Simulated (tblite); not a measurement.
## SrAlGeH: one setting at a time in tblite

Simulated with tblite 0.8.0. This is a test of settings. The cell began as a database structure and was relaxed with r2SCAN in plane waves (unnamed code). It may be hypothetical. All runs are without spin polarisation.

It is trigonal, P3m1 (No. 156); conventional cell a = 4.241 Å, c = 4.983 Å, 19.41 Å³ an atom. Sr is surrounded by 3 H at 2.51 Å and 6 Ge at 3.29–3.71 Å; Al is surrounded by 1 H at 1.73 Å and 3 Ge at 2.50 Å; Ge is surrounded by 3 Al at 2.50 Å and 6 Sr at 3.29–3.71 Å; H is surrounded by 1 Al at 1.73 Å and 3 Sr at 2.51 Å.

The base run uses GFN2-xTB on a cluster of 72 atoms.

```python
import json
from ase import Atoms
from ase.build import make_supercell
from ase.units import Bohr, GPa, Hartree
from tblite.interface import Calculator

atoms = Atoms(['Sr', 'Al', 'Ge', 'H'],
              cell=[[4.24129767, 0.0, 0.0], [-2.12064883, 3.67307152, 0.0], [0.0, 0.0, 4.98298712]],
              scaled_positions=[[0.333333333, 0.666666667, 0.000223559], [0.0, 0.0, 0.457972987], [0.666666667, 0.333333333, 0.559875307], [0.0, 0.0, 0.111126147]],
              pbc=True)
cluster = make_supercell(atoms, [[3, 0, 0], [0, 3, 0], [0, 0, 2]])
calc = Calculator('GFN2-xTB', cluster.numbers, cluster.positions / Bohr, lattice=cluster.cell[:] / Bohr, periodic=cluster.pbc)
calc.set('temperature', 0.02 / Hartree)
calc.set('max-iter', 150)
res = calc.singlepoint()
levels = res.get('orbital-energies') * Hartree
nv = round(res.get('orbital-occupations').sum() / 2)
cells = len(cluster) // len(atoms)
out = {'energy_per_cell': res.get('energy') * Hartree / cells, 'homo': levels[nv - 1], 'lumo': levels[nv],
       'stress': (-res.get('virial') * Hartree / cluster.get_volume() / GPa).tolist(), 'charges': res.get('charges')[:len(atoms)].tolist(), 'electrons': 2 * nv / cells}
json.dump(out, open('results.json', 'w'))
for key, value in out.items():
    print(key, value)
```

Command: `python run.py`. It took 13 s on 1 thread of Arm Neoverse V2 (shared host), peak memory 0.13 GiB.

It converged with a gap of 0.05 eV and a pressure of -1.76 GPa (positive in compression). xTB was fitted to molecules, so gaps, charges and pressures of solids can be far off.

Each further run moved one setting: accuracy (scale of the thresholds); mixer-damping (damping of the charge mixer); charge (charge of the whole cluster); cluster (size of the cluster in conventional cells). Changes are from the base run, which isn't itself converged in every setting; energies of another Hamiltonian, functional, basis or charge aren't compared, and those at a high electronic temperature are mostly its entropy term.

```json
{"setting": "accuracy = 0.01", "how it ended": "not converged", "gap change (eV)": "–", "energy change (meV/atom)": "–", "pressure change (GPa)": "–", "time (s)": "14"}
{"setting": "mixer-damping = 0.7", "how it ended": "not converged", "gap change (eV)": "–", "energy change (meV/atom)": "–", "pressure change (GPa)": "–", "time (s)": "14"}
{"setting": "mixer-damping = 0.1", "how it ended": "converged", "gap change (eV)": "0.00", "energy change (meV/atom)": "0.0", "pressure change (GPa)": "0.00", "time (s)": "9.6"}
{"setting": "charge = -2.0 (poor on purpose)", "how it ended": "converged", "gap change (eV)": "–", "energy change (meV/atom)": "–", "pressure change (GPa)": "–", "time (s)": "13"}
{"setting": "cluster = 1x1x1 (poor on purpose)", "how it ended": "converged", "gap change (eV)": "3.28", "energy change (meV/atom)": "2060.2", "pressure change (GPa)": "6.70", "time (s)": "0.81"}
```

With accuracy = 0.01 the cycle ended unconverged. 

The end of the log, shortened, for accuracy = 0.01:

```
    142     -72.55626943059   4.8075322E-11   7.3108394E-06
    143     -72.55626943362  -3.0358507E-09   6.0524479E-06
    144     -72.55626943370  -7.2134299E-11   6.0204306E-06
    145     -72.55626943403  -3.3490721E-10   5.7416327E-06
    146     -72.55626943562  -1.5878214E-09   5.1367492E-06
    147     -72.55626943677  -1.1465033E-09   4.5197410E-06
    148     -72.55626943683  -6.7444716E-11   4.5110086E-06
    149     -72.55626943814  -1.3057786E-09   3.8679783E-06
    150     -72.55626943818  -4.3755222E-11   3.9299576E-06
------------------------------------------------------------
 total:                                  13.759 sec
tblite.exceptions.TBLiteRuntimeError: SCF not converged in 150 cycles
```

The runs are scalar-relativistic, without spin-orbit coupling.
